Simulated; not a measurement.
# KI (Fm-3m): how far a G0W0 gap depends on its settings, part 2 of 2

Plane waves. The steps go on from the part before.

### 4 From PBE, 45 empty bands, 120 eV

File input.yaml:

```yaml
crystal:
  lattice:
    - [0.0, 3.5445661401, 3.5445661401]
    - [3.5445661401, 0.0, 3.5445661401]
    - [3.5445661401, 3.5445661401, 0.0]
  atoms:
    - { symbol: K, position: [0.0, 0.0, 0.0] }
    - { symbol: I, position: [0.5, 0.5, 0.5] }
kpoints:
  mp_grid: { grid: [2, 2, 2] }
hamiltonian:
  xc: pbe
scf:
  occupations: { method: fixed }
gw:
  n_empty_bands: 45
  ecut_chi: 120
  qp_bands: [v1, c1]
  qp_kpoints: band_edges
  screening: { model: contour_deformation }
```

Launch:

```bash
$ dft run input.yaml --threads 4 --pin off --max-ram 3686MiB --backend cpu --events-out ev --progress --plain --runs-dir out
```

Standard output:

```text
Warning: RAYON_NUM_THREADS=4 ignored (pool sized by the plan → 4); use --threads N
Engine: dft, aarch64-unknown-linux-gnu
Pseudopotentials: kind: paw
Pseudopotential: K, paw, valence charge 9, recommended cutoff 420 eV (normal), K.paw
Pseudopotential: I, paw, valence charge 17, recommended cutoff 420 eV (normal), I.paw
Functional definition: PBE
  parameter kappa = 0.804
  parameter beta = 0.06672455060314922
  exchange = pbe_x(kappa = kappa, mu = beta*pi^2/3)
  correlation = pbe_c(beta = beta)
Crystal: 2 atoms, lattice volume = 89.067 Å³
Basis set: ecut = 420 eV, 1807 PW (Γ)
Bands: 17, of which v1, the nominal top of the filled ones, is band 13 counted from 1 (12 counted from 0)
Symmetry: 48 space group operations
Space group: Fm-3m (ITA 225), of the structure as read, at distance tolerance 4.5e-5 Å
k-points: 3 of 8
Non-local potential: K, projectors of the file, l = 0: 3, l = 1: 2, l = 2: 2
Non-local potential: I, projectors of the file, l = 0: 2, l = 1: 2, l = 2: 2, l = 3: 2
PAW form: soft (Blöchl's): semilocal exchange-correlation on the pseudo side does not see the compensation charge
PAW one-centre angular grid: K, 110 points (default); XC on 64 Gauss nodes
PAW one-centre angular grid: I, 590 points (default); XC on 64 Gauss nodes
Initial density: superposition of atomic densities (neutral atoms: chi_scale 0, normalization atom), corrected by the library's trained network
Initial wavefunctions: pseudopotential atomic-orbital guess
Functional: x = pbe(κ = 0.804, μ = 0.2195149727645171), c = pbe(β = 0.06672455060314922)
SCF iter   1: F=—  HF=-9053.548685 eV  |F-HF|=—  |Δ(HF+E_count)|=         —  Δρ=1.55e-3  dr2=6.62e-3  ethr=1.77e-3  ⟨swp⟩=5.7  Hψ=239  notcnv=0  defer=2
preconditioner: auto → none  [insulator: Δε(μ)=3.936 eV  Ē_g=13.851 eV  n_scr=14 (ndim 8)  ℏωp=14.7 eV  f_vac=0.141  ε∞_Penn≈2.1]
SCF iter   2: F=—  HF=-9053.546867 eV  |F-HF|=—  |Δ(HF+E_count)|=   1.82e-3  Δρ=5.44e-4  dr2=3.02e-4  ethr=2.55e-5  ⟨swp⟩=3.0  Hψ=123  notcnv=0  defer=4
SCF iter   3: F=—  HF=-9053.546977 eV  |F-HF|=—  |Δ(HF+E_count)|=   1.11e-4  Δρ=2.33e-4  dr2=6.48e-5  ethr=1.16e-6  ⟨swp⟩=2.0  Hψ=98  notcnv=0  defer=4
SCF iter   4: F=—  HF=-9053.547064 eV  |F-HF|=—  |Δ(HF+E_count)|=   8.67e-5  Δρ=4.66e-5  dr2=1.72e-6  ethr=2.49e-7  ⟨swp⟩=3.3  Hψ=95  notcnv=0  defer=4
iter 5 did not close the SCF: its close was put off for the readings that it lacked (scf_convergence_deferred on its scf_iter line)
SCF iter   5: F=-9053.547067 eV  HF=-9053.547067 eV  |F-HF|=1.80e-8  |Δ(HF+E_count)|=   3.53e-6  Δρ=5.45e-6  dr2=4.63e-8  ethr=6.63e-9  ⟨swp⟩=3.0  Hψ=97  notcnv=0  defer=4
SCF iter   6: F=-9053.547067 eV  HF=-9053.547067 eV  |F-HF|=1.78e-10  |Δ(HF+E_count)|=   5.12e-9  Δρ=1.17e-6  dr2=8.24e-10  ethr=1.78e-10  ⟨swp⟩=4.7  Hψ=255  notcnv=0
SCF 1 converged in 6 iterations: F = -9053.547067 eV  dr2 = 8.24e-10
NSCF: frozen V_eff on 3 k-points
G₀W₀ screening: q 1/3
G₀W₀ screening: q 2/3
G₀W₀ screening: q 3/3
G₀W₀ self-energy: k 1/3
G₀W₀ self-energy: k 2/3
G₀W₀ self-energy: k 3/3
NSCF: frozen V_eff on 1 k-points
NSCF: frozen V_eff on 1 k-points
SCF converged after 6 iterations
Free energy (F): -9053.547067 eV
Harris-Foulkes:  -9053.547067 eV  (|F-HF|=1.78e-10)
Internal energy: -9053.547067 eV  (E = F + TS)
E sigma→0 (E₀):  -9053.547067 eV
Fermi energy:    2.274697 eV
--- Per-component energies (eV) ---
  E_band       = -521.359285
  E_kinetic    = 443.626819
  E_local      = -2844.760945  (includes V_loc(G=0)·N_el)
  E_nonlocal   = -77.189998
  E_hartree    = 1349.277553
  E_xc         = -263.609630
  E_vxc        = -293.967610  (∫ρ·V_xc dr)
  E_paw        = -5599.339237  (= ΣΔE_a)
  E_vpaw       = -447.621765  (= ΣTr[D̂ρ^β])
  E_aug_tail   = 0.000005  (compensation charges beyond the density's cutoff)
  E_ewald      = -2061.551635
  E_smearing   = -0.000000  (= −TS)
  E_closure    = 0.000000  (closes the sum)
  Σ components = -9053.547067   (vs F -9053.547067, Δ=0.00e0)
--- Band table (eV) ---
  k-point 0: bands = ["-40.3777", "-40.3777", "-40.3752", "-40.3752", "-40.3752", "-26.3587", "-9.8439", "-9.8439", "-9.8439", "-8.1882", "2.2747", "2.2747", "2.2747", "6.1869", "8.7241", "8.7241", "8.7241"]
  k-point 1: bands = ["-40.3777", "-40.3777", "-40.3752", "-40.3752", "-40.3752", "-26.3567", "-9.9731", "-9.8462", "-9.8462", "-7.9302", "0.9655", "1.9421", "1.9421", "7.7637", "9.9225", "10.3704", "10.3704"]
  k-point 2: bands = ["-40.3777", "-40.3777", "-40.3752", "-40.3751", "-40.3751", "-26.3561", "-9.8866", "-9.8612", "-9.8612", "-8.0473", "1.2842", "1.9099", "1.9099", "7.1893", "7.9671", "10.2826", "10.8598"]
--- G₀W₀: contour deformation, 5 samples at zero and on the imaginary axis and 1 off it, 8 q-points, 45 empty bands' worth ---
  eigenvalues of the whole cell's RPA ε∞ on this k-mesh (on a slab, of 1 + 4πα/V) = 3.2107, 3.2107, 3.2107; static W/v taken at q = 0 is 0.311462
  gw.qp_kpoints: band_edges: 3 of 3 stored k-points solved, in 1 pass; an edge of the gap read off the rows below is read off those points alone
    ik  band        ε_KS         Σx   Σc(E_QP)       V_xc       Z   E_QP_lin       E_QP  E_QP is
     0    13      2.2747   -17.5797     2.3803   -14.1469  0.7914     1.2032     1.2222  root
     0    14      6.1869    -3.9930    -3.0972    -7.7675  0.8264     6.8712     6.8642  root
     1    13      1.9421   -16.9873     2.3701   -13.5130  0.7906     0.8165     0.8379  root
     1    14      7.7637    -3.4587    -3.0164    -7.0910  0.8234     8.3856     8.3797  root
     2    13      1.9099   -17.0904     2.3784   -13.5775  0.7906     0.7528     0.7755  root
     2    14      7.1893    -3.0424    -2.9676    -6.8114  0.8250     8.0007     7.9906  root
```

Run time: 3.6 s. Hardware: 4 threads of Arm Neoverse V2, shared host; peak memory 0.3 GiB.

With 45 empty bands and 120 eV for the screening, the 2×2×2 mesh shows 3.91 eV for PBE and 5.64 eV for the quasiparticles (+1.73 eV). The renormalisation factors Z of the two edge bands lie between 0.79 and 0.83.

### 5 From PBE, 150 empty bands, 100 eV

input.yaml, as its differences from that of step 4:

```diff
@@ -15,4 +15,4 @@
 gw:
-  n_empty_bands: 45
-  ecut_chi: 120
+  n_empty_bands: 150
+  ecut_chi: 100
   qp_bands: [v1, c1]
```

Launch:

```bash
$ dft run input.yaml --threads 4 --pin off --max-ram 3686MiB --backend cpu --events-out ev --progress --plain --runs-dir out
```

Standard output:

```text
Warning: RAYON_NUM_THREADS=4 ignored (pool sized by the plan → 4); use --threads N
[... 9 set-up lines as earlier in the session ...]
Crystal: 2 atoms, lattice volume = 89.067 Å³
Basis set: ecut = 420 eV, 1807 PW (Γ)
Bands: 17, of which v1, the nominal top of the filled ones, is band 13 counted from 1 (12 counted from 0)
[... 2 set-up lines as earlier in the session ...]
k-points: 3 of 8
[... 8 set-up lines as earlier in the session ...]
SCF iter   1: F=—  HF=-9053.548685 eV  |F-HF|=—  |Δ(HF+E_count)|=         —  Δρ=1.55e-3  dr2=6.62e-3  ethr=1.77e-3  ⟨swp⟩=5.7  Hψ=239  notcnv=0  defer=2
preconditioner: auto → none  [insulator: Δε(μ)=3.936 eV  Ē_g=13.851 eV  n_scr=14 (ndim 8)  ℏωp=14.7 eV  f_vac=0.141  ε∞_Penn≈2.1]
SCF iter   2: F=—  HF=-9053.546867 eV  |F-HF|=—  |Δ(HF+E_count)|=   1.82e-3  Δρ=5.44e-4  dr2=3.02e-4  ethr=2.55e-5  ⟨swp⟩=3.0  Hψ=123  notcnv=0  defer=4
SCF iter   3: F=—  HF=-9053.546977 eV  |F-HF|=—  |Δ(HF+E_count)|=   1.11e-4  Δρ=2.33e-4  dr2=6.48e-5  ethr=1.16e-6  ⟨swp⟩=2.0  Hψ=98  notcnv=0  defer=4
SCF iter   4: F=—  HF=-9053.547064 eV  |F-HF|=—  |Δ(HF+E_count)|=   8.67e-5  Δρ=4.66e-5  dr2=1.72e-6  ethr=2.49e-7  ⟨swp⟩=3.3  Hψ=95  notcnv=0  defer=4
iter 5 did not close the SCF: its close was put off for the readings that it lacked (scf_convergence_deferred on its scf_iter line)
SCF iter   5: F=-9053.547067 eV  HF=-9053.547067 eV  |F-HF|=1.80e-8  |Δ(HF+E_count)|=   3.53e-6  Δρ=5.45e-6  dr2=4.63e-8  ethr=6.63e-9  ⟨swp⟩=3.0  Hψ=97  notcnv=0  defer=4
SCF iter   6: F=-9053.547067 eV  HF=-9053.547067 eV  |F-HF|=1.78e-10  |Δ(HF+E_count)|=   5.12e-9  Δρ=1.17e-6  dr2=8.24e-10  ethr=1.78e-10  ⟨swp⟩=4.7  Hψ=255  notcnv=0
SCF 1 converged in 6 iterations: F = -9053.547067 eV  dr2 = 8.24e-10
NSCF: frozen V_eff on 3 k-points
G₀W₀ screening: q 1/3
G₀W₀ screening: q 2/3
G₀W₀ screening: q 3/3
G₀W₀ self-energy: k 1/3
G₀W₀ self-energy: k 2/3
G₀W₀ self-energy: k 3/3
NSCF: frozen V_eff on 1 k-points
NSCF: frozen V_eff on 1 k-points
SCF converged after 6 iterations
Free energy (F): -9053.547067 eV
Harris-Foulkes:  -9053.547067 eV  (|F-HF|=1.78e-10)
Internal energy: -9053.547067 eV  (E = F + TS)
E sigma→0 (E₀):  -9053.547067 eV
Fermi energy:    2.274697 eV
--- Per-component energies (eV) ---
  E_band       = -521.359285
  E_kinetic    = 443.626819
  E_local      = -2844.760945  (includes V_loc(G=0)·N_el)
  E_nonlocal   = -77.189998
  E_hartree    = 1349.277553
  E_xc         = -263.609630
  E_vxc        = -293.967610  (∫ρ·V_xc dr)
  E_paw        = -5599.339237  (= ΣΔE_a)
  E_vpaw       = -447.621765  (= ΣTr[D̂ρ^β])
  E_aug_tail   = 0.000005  (compensation charges beyond the density's cutoff)
  E_ewald      = -2061.551635
  E_smearing   = -0.000000  (= −TS)
  E_closure    = 0.000000  (closes the sum)
  Σ components = -9053.547067   (vs F -9053.547067, Δ=0.00e0)
--- Band table (eV) ---
  k-point 0: bands = ["-40.3777", "-40.3777", "-40.3752", "-40.3752", "-40.3752", "-26.3587", "-9.8439", "-9.8439", "-9.8439", "-8.1882", "2.2747", "2.2747", "2.2747", "6.1869", "8.7241", "8.7241", "8.7241"]
  k-point 1: bands = ["-40.3777", "-40.3777", "-40.3752", "-40.3752", "-40.3752", "-26.3567", "-9.9731", "-9.8462", "-9.8462", "-7.9302", "0.9655", "1.9421", "1.9421", "7.7637", "9.9225", "10.3704", "10.3704"]
  k-point 2: bands = ["-40.3777", "-40.3777", "-40.3752", "-40.3751", "-40.3751", "-26.3561", "-9.8866", "-9.8612", "-9.8612", "-8.0473", "1.2842", "1.9099", "1.9099", "7.1893", "7.9671", "10.2826", "10.8598"]
--- G₀W₀: contour deformation, 6 samples at zero and on the imaginary axis and 1 off it, 8 q-points, 150 empty bands' worth ---
  eigenvalues of the whole cell's RPA ε∞ on this k-mesh (on a slab, of 1 + 4πα/V) = 3.2187, 3.2187, 3.2187; static W/v taken at q = 0 is 0.310681
  bands read: the sum over 163 bands ends inside a degenerate multiplet in 1 slot, whose members it reads at an even weight; the widest, k=0: bands 162 to 164 (counted from 1) at 2/3 each
  gw.qp_kpoints: band_edges: 3 of 3 stored k-points solved, in 1 pass; an edge of the gap read off the rows below is read off those points alone
    ik  band        ε_KS         Σx   Σc(E_QP)       V_xc       Z   E_QP_lin       E_QP  E_QP is
     0    13      2.2747   -17.5797     1.9702   -14.1469  0.7893     0.7732     0.8121  root
     0    14      6.1869    -3.9930    -3.3229    -7.7675  0.8248     6.6415     6.6385  root
     1    13      1.9421   -16.9873     1.9807   -13.5130  0.7887     0.4069     0.4484  root
     1    14      7.7637    -3.4587    -3.2238    -7.0910  0.8218     8.1748     8.1723  root
     2    13      1.9099   -17.0904     1.9972   -13.5775  0.7887     0.3515     0.3943  root
     2    14      7.1893    -3.0424    -3.1956    -6.8114  0.8233     7.7676     7.7626  root
```

Run time: 4.3 s. Hardware: 4 threads of Arm Neoverse V2, shared host; peak memory 0.41 GiB.

With 150 empty bands and 100 eV for the screening, the 2×2×2 mesh shows 3.91 eV for PBE and 5.83 eV for the quasiparticles (+1.92 eV). The renormalisation factors Z of the two edge bands lie between 0.79 and 0.82.

### 6 Results

This closing draws on all 2 parts.

```
start  potentials  frequencies  empty bands  cutoff (eV)   mesh  Kohn-Sham gap (eV)  G0W0 gap (eV)
  PBE         PAW         full           30           40  2×2×2                3.91           5.54
  PBE         PAW         full           45          120  2×2×2                3.91           5.64
  PBE         PAW         full          150          100  2×2×2                3.91           5.83
```

Gaps are those on each run's own mesh. Runs that failed or were set aside have no row.

**Reading.** Over the runs in the table the G0W0 gap on the mesh spans 5.54 to 5.83 eV, and the shift from the starting levels +1.63 to +1.91 eV; where more than one setting differs between two runs, no single one explains their difference. G0W0 values are finite-basis, finite-mesh values. Spin-orbit coupling is left out.
